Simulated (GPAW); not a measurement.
# NiAu3 (Pm-3m) in GPAW: relaxation of cell and atoms with PBEsol+D4

Aim: the relaxation of cell and atoms of NiAu3 with PBEsol+D4.

All numbers are computed with GPAW 26.7.0; they aren't measurements. Logs are shortened: lines on timing, memory, paths and dates and some standing lists are left out, and cuts for length are marked. The log counts tension as positive stress, the text compression.

## (1) The structure

Symmetry: Pm-3m, No. 221, cubic system. Conventional cell: a = 4.028 Å, b = 4.028 Å, c = 4.028 Å, α = 90.00°, β = 90.00°, γ = 90.00°. Au (site symmetry 4/mmm) has 8 Au at 2.85 Å and 4 Ni at 2.85 Å as nearest neighbours. Around Ni (site symmetry m-3m) lie 12 Au at 2.85 Å.

The cell comes from a database or a generator and needn't be the stable form of this composition.

## (2) Relaxation of cell and atoms, PBEsol+D4, collinear spin, ferromagnetic start

The input, run.py:

```python
from ase import Atoms
from ase.calculators.mixing import SumCalculator
from ase.filters import FrechetCellFilter
from ase.io import write
from ase.optimize import BFGS
from dftd4.ase import DFTD4
from gpaw import GPAW, PW, setup_paths

setup_paths.insert(0, '.')

atoms = Atoms(['Au', 'Au', 'Au', 'Ni'],
              cell=[[4.028168, 0.0, 0.0],
                    [0.0, 4.028168, 0.0],
                    [0.0, 0.0, 4.028168]],
              scaled_positions=[[0.5, 0.5, 0.0],
                                [0.0, 0.5, 0.5],
                                [0.5, 0.0, 0.5],
                                [0.0, 0.0, 0.0]],
              pbc=True)
atoms.set_initial_magnetic_moments([0.0, 0.0, 0.0, 1.0])

calc = GPAW(mode=PW(600),
            xc='PBEsol',
            kpts={'size': (5, 5, 5), 'gamma': True},
            occupations={'name': 'fermi-dirac', 'width': 0.05},
            nbands=45,
            convergence={'density': 1e-05, 'forces': 0.0001},
            maxiter=150,
            txt='gpaw.txt')
atoms.calc = SumCalculator([calc, DFTD4(method='pbesol')])
opt = BFGS(FrechetCellFilter(atoms), trajectory='relax.traj', logfile='-')
done = opt.run(fmax=0.02, steps=60)
calc.write('gs.gpw')
write('result.traj', atoms)
print('Converged:', done)
print('Cell:', atoms.cell.cellpar().round(4))
print('Volume:', round(atoms.get_volume(), 4))
print(atoms.get_scaled_positions().round(5))
```

Potentials or basis: PAW data sets generated in the run's folder for this functional, pw.

Launch:

```console
$ gpaw-setup -f PBEsol Au Ni
$ OMP_NUM_THREADS=1 python run.py
```

gpaw.txt:

```text
__  _  _
 | _ |_)|_||  |
 |__||  | ||/\| - 26.7.0

Input parameters:
  mode=PW(ecut=600.0),
  convergence={'density': 1e-05, 'forces': 0.0001},
  kpts=MonkhorstPack(size=(5, 5, 5), gamma=True),
  maxiter=150,
  nbands=45,
  occupations=Occupations(name='fermi-dirac', width=0.05),
  xc=XC(name='PBEsol')

Diagonalizing LCAO Hamiltonian
Converting LCAO to pw mode
   .---------.
  /|         |
 * |         |
 |Au         |
 | |         |
 | .--Au-----.
 |/    Au   /
 Ni--------*

Atoms  # Å, Bohr magnetons
|   | symbol |        x |        y |        z |    initial magnetic moments |
|---|--------|----------|----------|----------|-----------------------------|
| 0 |     Au | 2.014084 | 2.014084 | 0.000000 | ( 0.0000,  0.0000,  0.0000) |
| 1 |     Au | 0.000000 | 2.014084 | 2.014084 | ( 0.0000,  0.0000,  0.0000) |
| 2 |     Au | 2.014084 | 0.000000 | 2.014084 | ( 0.0000,  0.0000,  0.0000) |
| 3 |     Ni | 0.000000 | 0.000000 | 0.000000 | ( 0.0000,  0.0000,  1.0000) |

Unit cell  # Å
| periodic |        x |        y |        z |  lengths |    angles |
|----------|----------|----------|----------|----------|-----------|
|      yes | 4.028168 | 0.000000 | 0.000000 | 4.028168 | 90.000000 |
|      yes | 0.000000 | 4.028168 | 0.000000 | 4.028168 | 90.000000 |
|      yes | 0.000000 | 0.000000 | 4.028168 | 4.028168 | 90.000000 |

Number of symmetries: 48
Symmetry operations  # r_c * U_cc + t_c -> r_c
|    | kind |            matrix            |
|----|------|------------------------------|
|  0 |  E   |  1, 0, 0,  0, 1, 0,  0, 0, 1 |
|  1 |  σ   |  1, 0, 0,  0, 1, 0,  0, 0,-1 |
|  2 |  σ   |  1, 0, 0,  0, 0, 1,  0, 1, 0 |
|  3 |  C4  |  1, 0, 0,  0, 0, 1,  0,-1, 0 |
|  4 |  C4  |  1, 0, 0,  0, 0,-1,  0, 1, 0 |
|  5 |  σ   |  1, 0, 0,  0, 0,-1,  0,-1, 0 |
|  6 |  σ   |  1, 0, 0,  0,-1, 0,  0, 0, 1 |
|  7 |  C2  |  1, 0, 0,  0,-1, 0,  0, 0,-1 |
|  8 |  σ   |  0, 1, 0,  1, 0, 0,  0, 0, 1 |
[... 271 lines left out ...]
Atoms  # Å, Bohr magnetons
|   | symbol |         x |         y |         z |    initial magnetic moments |
|---|--------|-----------|-----------|-----------|-----------------------------|
| 0 |     Au |  2.006677 |  2.006677 | -0.000000 | ( 0.0000,  0.0000,  0.0000) |
| 1 |     Au | -0.000000 |  2.006677 |  2.006677 | ( 0.0000,  0.0000,  0.0000) |
| 2 |     Au |  2.006677 | -0.000000 |  2.006677 | ( 0.0000,  0.0000,  0.0000) |
| 3 |     Ni | -0.000000 | -0.000000 | -0.000000 | ( 0.0000,  0.0000,  0.0000) |

Unit cell  # Å
| periodic |         x |         y |         z |  lengths |    angles |
|----------|-----------|-----------|-----------|----------|-----------|
|      yes |  4.013354 | -0.000000 | -0.000000 | 4.013354 | 90.000000 |
|      yes | -0.000000 |  4.013354 |  0.000000 | 4.013354 | 90.000000 |
|      yes | -0.000000 |  0.000000 |  4.013354 | 4.013354 | 90.000000 |

Number of symmetries: 48
Symmetry operations  # r_c * U_cc + t_c -> r_c
|    | kind |            matrix            |
|----|------|------------------------------|
|  0 |  E   |  1, 0, 0,  0, 1, 0,  0, 0, 1 |
|  1 |  σ   |  1, 0, 0,  0, 1, 0,  0, 0,-1 |
|  2 |  σ   |  1, 0, 0,  0, 0, 1,  0, 1, 0 |
|  3 |  C4  |  1, 0, 0,  0, 0, 1,  0,-1, 0 |
|  4 |  C4  |  1, 0, 0,  0, 0,-1,  0, 1, 0 |
|  5 |  σ   |  1, 0, 0,  0, 0,-1,  0,-1, 0 |
|  6 |  σ   |  1, 0, 0,  0,-1, 0,  0, 0, 1 |
|  7 |  C2  |  1, 0, 0,  0,-1, 0,  0, 0,-1 |
|  8 |  σ   |  0, 1, 0,  1, 0, 0,  0, 0, 1 |
[... 265 lines left out ...]
Atoms  # Å, Bohr magnetons
|   | symbol |         x |         y |         z |    initial magnetic moments |
|---|--------|-----------|-----------|-----------|-----------------------------|
| 0 |     Au |  1.970907 |  1.970907 | -0.000000 | ( 0.0000,  0.0000, -0.0000) |
| 1 |     Au | -0.000000 |  1.970907 |  1.970907 | ( 0.0000,  0.0000, -0.0000) |
| 2 |     Au |  1.970907 | -0.000000 |  1.970907 | ( 0.0000,  0.0000, -0.0000) |
| 3 |     Ni | -0.000000 |  0.000000 | -0.000000 | ( 0.0000,  0.0000,  0.0000) |

Unit cell  # Å
| periodic |        x |         y |         z |  lengths |    angles |
|----------|----------|-----------|-----------|----------|-----------|
|      yes | 3.941814 |  0.000000 |  0.000000 | 3.941814 | 90.000000 |
|      yes | 0.000000 |  3.941814 | -0.000000 | 3.941814 | 90.000000 |
|      yes | 0.000000 | -0.000000 |  3.941814 | 3.941814 | 90.000000 |

Number of symmetries: 48
Symmetry operations  # r_c * U_cc + t_c -> r_c
|    | kind |            matrix            |
|----|------|------------------------------|
|  0 |  E   |  1, 0, 0,  0, 1, 0,  0, 0, 1 |
|  1 |  σ   |  1, 0, 0,  0, 1, 0,  0, 0,-1 |
|  2 |  σ   |  1, 0, 0,  0, 0, 1,  0, 1, 0 |
|  3 |  C4  |  1, 0, 0,  0, 0, 1,  0,-1, 0 |
|  4 |  C4  |  1, 0, 0,  0, 0,-1,  0, 1, 0 |
|  5 |  σ   |  1, 0, 0,  0, 0,-1,  0,-1, 0 |
|  6 |  σ   |  1, 0, 0,  0,-1, 0,  0, 0, 1 |
|  7 |  C2  |  1, 0, 0,  0,-1, 0,  0, 0,-1 |
|  8 |  σ   |  0, 1, 0,  1, 0, 0,  0, 0, 1 |
[... 241 lines left out ...]
No gap
No difference between direct/indirect transitions

Stress tensor  # eV/Ang^3
|         x |         y |         z |
|-----------|-----------|-----------|
| -0.025766 |  0.000000 |  0.000000 |
|  0.000000 | -0.025766 | -0.000000 |
|  0.000000 | -0.000000 | -0.025766 |

Forces  # eV/Ang
|        x |        y |        z |
|----------|----------|----------|
| -0.00000 |  0.00000 |  0.00000 |  # Au   0
| -0.00000 |  0.00000 |  0.00000 |  # Au   1
| -0.00000 | -0.00000 | -0.00000 |  # Au   2
| -0.00000 | -0.00000 |  0.00000 |  # Ni   3
[... 8 lines left out ...]
Atoms  # Å, Bohr magnetons
|   | symbol |         x |         y |         z |    initial magnetic moments |
|---|--------|-----------|-----------|-----------|-----------------------------|
| 0 |     Au |  1.975583 |  1.975583 | -0.000000 | ( 0.0000,  0.0000, -0.0000) |
| 1 |     Au | -0.000000 |  1.975583 |  1.975583 | ( 0.0000,  0.0000, -0.0000) |
| 2 |     Au |  1.975583 | -0.000000 |  1.975583 | ( 0.0000,  0.0000, -0.0000) |
| 3 |     Ni | -0.000000 |  0.000000 | -0.000000 | ( 0.0000,  0.0000,  0.0000) |

Unit cell  # Å
| periodic |        x |         y |         z |  lengths |    angles |
|----------|----------|-----------|-----------|----------|-----------|
|      yes | 3.951165 |  0.000000 |  0.000000 | 3.951165 | 90.000000 |
|      yes | 0.000000 |  3.951165 | -0.000000 | 3.951165 | 90.000000 |
|      yes | 0.000000 | -0.000000 |  3.951165 | 3.951165 | 90.000000 |

Number of symmetries: 48
Symmetry operations  # r_c * U_cc + t_c -> r_c
|    | kind |            matrix            |
|----|------|------------------------------|
|  0 |  E   |  1, 0, 0,  0, 1, 0,  0, 0, 1 |
|  1 |  σ   |  1, 0, 0,  0, 1, 0,  0, 0,-1 |
|  2 |  σ   |  1, 0, 0,  0, 0, 1,  0, 1, 0 |
|  3 |  C4  |  1, 0, 0,  0, 0, 1,  0,-1, 0 |
|  4 |  C4  |  1, 0, 0,  0, 0,-1,  0, 1, 0 |
|  5 |  σ   |  1, 0, 0,  0, 0,-1,  0,-1, 0 |
|  6 |  σ   |  1, 0, 0,  0,-1, 0,  0, 0, 1 |
|  7 |  C2  |  1, 0, 0,  0,-1, 0,  0, 0,-1 |
|  8 |  σ   |  0, 1, 0,  1, 0, 0,  0, 0, 1 |
[... 240 lines left out ...]
No gap
No difference between direct/indirect transitions

Stress tensor  # eV/Ang^3
|         x |         y |         z |
|-----------|-----------|-----------|
| -0.016734 | -0.000000 |  0.000000 |
| -0.000000 | -0.016734 | -0.000000 |
|  0.000000 | -0.000000 | -0.016734 |

Forces  # eV/Ang
|        x |        y |        z |
|----------|----------|----------|
|  0.00000 | -0.00000 |  0.00000 |  # Au   0
| -0.00000 |  0.00000 | -0.00000 |  # Au   1
| -0.00000 |  0.00000 | -0.00000 |  # Au   2
| -0.00000 | -0.00000 | -0.00000 |  # Ni   3

# Writing to gs.gpw (mode='')
```

stdout:

```text
Step          Energy          fmax
BFGS:    0      -20.396170        1.031615
BFGS:    1      -20.438077        0.856224
BFGS:    2      -20.519637        0.129908
BFGS:    3      -20.521413        0.008059
Converged: True
Cell: [ 3.9512  3.9512  3.9512 90.     90.     90.    ]
Volume: 61.6844
[[0.5 0.5 0. ]
 [0.  0.5 0.5]
 [0.5 0.  0.5]
 [0.  0.  0. ]]
```

It took 3.1 min on 1 thread of Arm Neoverse V2, shared host; peak memory 0.25 GiB.

What came out:

| Property | Result |
| --- | --- |
| Free energy | -20.5260 eV |
| Relaxed volume | 15.42 Å³/atom |
| Relaxed cell | a = 3.951 Å, b = 3.951 Å, c = 3.951 Å, α = 90.00°, β = 90.00°, γ = 90.00° |
| Space group after relaxing (to 0.05 Å) | Pm-3m (No. 221) |
| Energy gained by relaxing | 31.3 meV/atom |
| Ionic steps | 4 |
| Pressure after relaxing | -0.1 GPa |
| Band gap on the k mesh | none (metal or under the smearing width) |
| Net moment | 0.00 μB per cell |
| Dispersion energy per atom | -0.366 eV |

The path:
```csv
step,energy change (eV),largest force (eV/Å),pressure (GPa),volume (Å³)
1,0.0000,0.0000,-10.12,65.36
2,-0.0419,0.0000,-8.49,64.64
3,-0.1235,0.0000,1.36,61.25
4,-0.1252,0.0000,-0.08,61.68
```

Final structure:
```
Au Ni
1.0
     3.95117    0.00000    0.00000
     0.00000    3.95117    0.00000
     0.00000    0.00000    3.95117
Au Ni
3 1
Cartesian
  1.9756 1.9756 0.0000
  0.0000 1.9756 1.9756
  1.9756 0.0000 1.9756
  0.0000 0.0000 0.0000
```

Caveat: with this Au data set, volumes or pressures lay over 1.5 % or 2 GPa off other programs in two to four cells of ten; each step starts from the last one's moments, so a moment once lost doesn't come back; the stock nickel data set gives pressures a few GPa off other programs; the real-space grid changes only in steps as the cell moves; pairwise dispersion overbinds metals, which lowers pressure and volume.

## (3) For comparison

An earlier run on the cell as given: functional PBEsol; potentials or basis PAW data sets generated in the run's folder for this functional; cutoff 600 eV; basis pw; k mesh 7 × 7 × 7; occupations fermi-dirac, width 0.05 eV; collinear spin, ferromagnetic start; starting moments [0.0, 0.0, 0.0, 1.0] μB.

* Pressure: -6.8 GPa
* Band gap on the k mesh: none (metal or under the smearing width)
* Net moment: 0.00 μB per cell
